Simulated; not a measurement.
**IrPt: a listed cell, distorted in several ways**

How do energy, forces, pressure and gap of IrPt change under further strains and shifts, distortions that keep the symmetry, other functionals? Each case is one self-consistent run.

Program: an electronic-structure code. Level of theory: DFT PBEsol, scalar-relativistic, plane waves, PAW. These are calculated values, not measurements.

## 1. The system as given

It takes space group R-3m (No. 166, trigonal). Conventional cell: a = 2.785 Å, b = 2.785 Å, c = 13.499 Å, α = 90.00°, β = 90.00°, γ = 120.00°. Around Ir (site symmetry -3m) lie 6 Pt at 2.77 Å and 6 Ir at 2.78 Å. Pt (site symmetry -3m) has 6 Ir at 2.77 Å and 6 Pt at 2.78 Å as nearest neighbours.

As a file:

```
CELL_PARAMETERS angstrom
1.39242 0.80392 4.49970
-1.39242 0.80392 4.49970
0.00000 -1.60783 4.49970
ATOMIC_POSITIONS crystal
Ir 0.00000 0.00000 0.00000
Pt 0.50000 0.50000 0.50000
```

The structure comes from the Materials Project (structure only).

## 2. Functional and cell changed: r2SCAN

Against the listed cell: strain xx, yy, zz, yz, xz, xy = -0.7, -0.7, -0.7, +0.0, +0.0, +0.0 %.

Contents of input.yaml:

```yaml
crystal:
  lattice:
    - [1.3831374276, 0.7985547661, 4.4696839442]
    - [-1.3831374276, 0.7985547661, 4.4696839442]
    - [0.0, -1.5971095324, 4.4696839442]
  atoms:
    - { symbol: Ir, position: [0.0, 0.0, 0.0] }
    - { symbol: Pt, position: [0.5, 0.5, 0.5] }
basis:
  ecutwfc: 500
kpoints:
  mp_grid: { grid: [18, 18, 18] }
hamiltonian:
  xc: r2scan
scf:
  occupations: { method: gaussian, width: 0.1 }
output:
  forces: true
  stress: true
  eigenvalues: true
```

Launch:

```bash
$ dft run input.yaml --threads 1 --pin off --max-ram 1331MiB --backend cpu --events-out ev --progress --plain --runs-dir out
```

What it wrote, shortened:

```text
Warning: RAYON_NUM_THREADS=1 ignored (pool sized by the plan → 1); use --threads N
[...]
Pseudopotentials: kind: paw
Pseudopotential: Ir, paw, valence charge 17, recommended cutoff 500 eV (meta_gga), Ir.paw
Pseudopotential: Pt, paw, valence charge 18, recommended cutoff 500 eV (meta_gga), Pt.paw
Functional definition: r2SCAN
[...]
Crystal: 2 atoms, lattice volume = 29.621 Å³
Basis set: ecut = 500 eV, 719 PW (Γ), FFT grids on a1−a3, a2−a3, a3, exchange–correlation on 96×96×144 points (64 copies of the dense FFT grid, shifted against one another)
Bands: 22, of which v1, the nominal top of the filled ones, is band 18 counted from 1 (17 counted from 0)
Symmetry: 12 space group operations
Space group: R-3m (ITA 166), of the structure as read, at distance tolerance 3.1e-5 Å
k-points: 580 of 5832
[...]
SCF iter   1: F=—  HF=-24485.299836 eV  |F-HF|=—  |Δ(HF+E_count)|=         —  Δρ=1.33e-2  dr2=4.03e-2  dr2_τ=4.41e-2  ethr=1.77e-3  ⟨swp⟩=5.2  Hψ=52043  notcnv=0
[...]
SCF iter   7: F=-24485.331890 eV  HF=-24485.331890 eV  |F-HF|=3.78e-8  |Δ(HF+E_count)|=   4.33e-7  Δρ=1.31e-5  dr2=8.29e-8  dr2_τ=5.67e-9  ethr=2.86e-10  ⟨swp⟩=6.1  Hψ=53572  notcnv=0
[...]
SCF converged after 7 iterations
Free energy (F): -24485.331890 eV
[...]
E sigma→0 (E₀):  -24485.325756 eV
Entropy (-TS):   -0.012269 eV (-6.134 meV/atom)
Fermi energy:    23.951900 eV
[...]
--- Forces (eV/Å), atoms counted from 1 ---
  atom   1  Ir    -0.00000000    -0.00000000     0.00000000
  atom   2  Pt    -0.00000000     0.00000000     0.00000000
[...]
--- Stress (GPa, compression-positive) ---
       -1.617789       0.000000      -0.000000
        0.000000      -1.617789       0.000000
       -0.000000       0.000000      -2.168953
  P = ⅓ Tr σ = -1.8015 GPa (-18.015 kbar)
--- Band table (eV; the first three rows and the last of 580) ---
  k-point 0: bands = ["-76.9965", "-70.5730", "-30.7508", "-30.3685", "-30.3685", "-26.8129", "-26.5595", "-26.5595", "13.0556", "16.0814", "19.6866", "19.6866", "20.0953", "20.0953", "20.1022", "22.3811", "22.3811", "23.5297", "24.4888", "24.4888", "30.8605", "38.3505"]
[...]
```

Wall time 77 s (1 thread of an x86-64 CPU, shared host); peak memory 0.74 GiB.

## 3. A change within the space group

Against the listed cell: strain xx, yy, zz, yz, xz, xy = +3.6, +3.6, +5.1, +0.0, +0.0, +0.0 %.

Contents of input.yaml:

```yaml
crystal:
  lattice:
    - [1.4427749861, 0.8329865266, 4.7299014173]
    - [-1.4427749861, 0.8329865266, 4.7299014173]
    - [0.0, -1.6659730533, 4.7299014173]
  atoms:
    - { symbol: Ir, position: [0.0, 0.0, 0.0] }
    - { symbol: Pt, position: [0.5, 0.5, 0.5] }
basis:
  ecutwfc: 420
kpoints:
  mp_grid: { grid: [18, 18, 18] }
hamiltonian:
  xc: pbesol
scf:
  occupations: { method: gaussian, width: 0.1 }
output:
  forces: true
  stress: true
  eigenvalues: true
  populations: true
```

Launch:

```bash
$ dft run input.yaml --threads 1 --pin off --max-ram 1331MiB --backend cpu --events-out ev --progress --plain --runs-dir out
```

What it wrote, shortened:

```text
Warning: RAYON_NUM_THREADS=1 ignored (pool sized by the plan → 1); use --threads N
[...]
[... 1 set-up line as earlier in the session ...]
Pseudopotential: Ir, paw, valence charge 17, recommended cutoff 420 eV (normal), Ir.paw
Pseudopotential: Pt, paw, valence charge 18, recommended cutoff 420 eV (normal), Pt.paw
Functional definition: PBEsol
[...]
Crystal: 2 atoms, lattice volume = 34.107 Å³
Basis set: ecut = 420 eV, 669 PW (Γ), FFT grids on a1−a3, a2−a3, a3, exchange–correlation on 40×40×72 points (8 copies of the dense FFT grid, shifted against one another)
Bands: 22, of which v1, the nominal top of the filled ones, is band 18 counted from 1 (17 counted from 0)
[... 1 set-up line as earlier in the session ...]
Space group: R-3m (ITA 166), of the structure as read, at distance tolerance 3.2e-5 Å
k-points: 580 of 5832
[...]
SCF iter   1: F=—  HF=-24182.035820 eV  |F-HF|=—  |Δ(HF+E_count)|=         —  Δρ=8.75e-3  dr2=2.14e-2  ethr=1.77e-3  ⟨swp⟩=4.9  Hψ=47792  notcnv=0
[...]
SCF iter   6: F=-24182.031278 eV  HF=-24182.031278 eV  |F-HF|=5.33e-9  |Δ(HF+E_count)|=   6.52e-8  Δρ=9.12e-6  dr2=2.04e-8  ethr=2.86e-10  ⟨swp⟩=5.2  Hψ=47876  notcnv=0
[...]
SCF converged after 6 iterations
Free energy (F): -24182.031278 eV
[...]
E sigma→0 (E₀):  -24182.022194 eV
Entropy (-TS):   -0.018168 eV (-9.084 meV/atom)
Fermi energy:    19.907715 eV
[...]
--- Forces (eV/Å), atoms counted from 1 ---
  atom   1  Ir    -0.00000000     0.00000000     0.00000000
  atom   2  Pt     0.00000000     0.00000000     0.00000000
[...]
--- Stress (GPa, compression-positive) ---
      -34.131439       0.000000       0.000000
        0.000000     -34.131439       0.000000
        0.000000       0.000000     -37.174715
  P = ⅓ Tr σ = -35.1459 GPa (-351.459 kbar)
--- Band table (eV; the first three rows and the last of 580) ---
[... band rows left out ...]
[...]
--- Löwdin populations: 2 sites ---
  site symbol       q [e]
     0     Ir     16.8113
     1     Pt     17.8425
  spilling = 0.009892 (of n_electrons = 35.000000)
```

It took 45 s on 1 thread of an x86-64 CPU, shared host; peak memory 0.6 GiB.

By site:

```csv
atom,Löwdin electrons
Ir1,16.81
Pt2,17.84
```

The Löwdin counts miss 0.35 of the 35 electrons, which the atomic orbitals do not span, so they are no charges.

## 4. A change within a subgroup

Against the listed cell: strain xx, yy, zz, yz, xz, xy = -2.3, -2.2, +3.7, -0.2, -0.4, -0.1 %.

Contents of input.yaml:

```yaml
crystal:
  lattice:
    - [1.3392255257, 0.7732040594, 4.6596316168]
    - [-1.3803473983, 0.7769357581, 4.6716900164]
    - [-0.0173291904, -1.5838875445, 4.6716901933]
  atoms:
    - { symbol: Ir, position: [0.0, 0.0, 0.0] }
    - { symbol: Pt, position: [0.5, 0.5, 0.5] }
basis:
  ecutwfc: 420
kpoints:
  mp_grid: { grid: [18, 18, 18] }
hamiltonian:
  xc: pbesol
scf:
  occupations: { method: gaussian, width: 0.1 }
output:
  forces: true
  stress: true
  eigenvalues: true
```

Launch:

```bash
$ dft run input.yaml --threads 1 --pin off --max-ram 1331MiB --backend cpu --events-out ev --progress --plain --runs-dir out
```

What it wrote, shortened:

```text
Warning: crystal.lattice misses the space group found at crystal.symmetry.tolerance 1.0e-5 in a digit that the deck types, which is why this is a warning: making the lattice exact moves one of its numbers by a whole unit of that number's last typed decimal, or more. The operation that it [...]
Warning: RAYON_NUM_THREADS=1 ignored (pool sized by the plan → 1); use --threads N
[...]
[... 4 set-up lines as earlier in the session ...]
[...]
Crystal: 2 atoms, lattice volume = 29.944 Å³
Basis set: ecut = 420 eV, 597 PW (Γ), FFT grids on a1−a3, −a1+a2, a1, exchange–correlation on 40×40×72 points (8 copies of the dense FFT grid, shifted against one another)
Bands: 22, of which v1, the nominal top of the filled ones, is band 18 counted from 1 (17 counted from 0)
Symmetry: 4 space group operations
Space group: C2/m (ITA 12), of the structure as read, at distance tolerance 3.1e-5 Å
k-points: 1550 of 5832
[...]
SCF iter   1: F=—  HF=-24182.597247 eV  |F-HF|=—  |Δ(HF+E_count)|=         —  Δρ=8.17e-3  dr2=1.17e-2  ethr=1.77e-3  ⟨swp⟩=5.0  Hψ=131467  notcnv=0
[...]
SCF iter   6: F=-24182.595535 eV  HF=-24182.595535 eV  |F-HF|=5.14e-9  |Δ(HF+E_count)|=   3.76e-8  Δρ=6.03e-6  dr2=1.03e-8  ethr=2.86e-10  ⟨swp⟩=5.1  Hψ=122137  notcnv=0
[...]
SCF converged after 6 iterations
Free energy (F): -24182.595535 eV
[...]
E sigma→0 (E₀):  -24182.587065 eV
Entropy (-TS):   -0.016940 eV (-8.470 meV/atom)
Fermi energy:    23.702814 eV
[...]
--- Forces (eV/Å), atoms counted from 1 ---
  atom   1  Ir     0.00000000     0.00000000     0.00000000
  atom   2  Pt     0.00000000     0.00000000     0.00000000
[...]
--- Stress (GPa, compression-positive) ---
       -2.156972       0.311721       0.720451
        0.311721      -2.516916       0.415952
        0.720451       0.415953     -19.600601
  P = ⅓ Tr σ = -8.0915 GPa (-80.915 kbar)
--- Band table (eV; the first three rows and the last of 1550) ---
  k-point 0: bands = ["-75.2090", "-68.7652", "-29.4302", "-29.1598", "-29.1523", "-25.5590", "-25.3308", "-25.3206", "13.1678", "15.9888", "19.4915", "19.6738", "19.7319", "20.2700", "20.3156", "22.1915", "22.3075", "22.5937", "24.0944", "24.1535", "29.2390", "37.6776"]
[...]
```

Run time: 84 s. Hardware: 1 thread of an x86-64 CPU, shared host; peak memory 1 GiB.

[end of part 1 of 2]
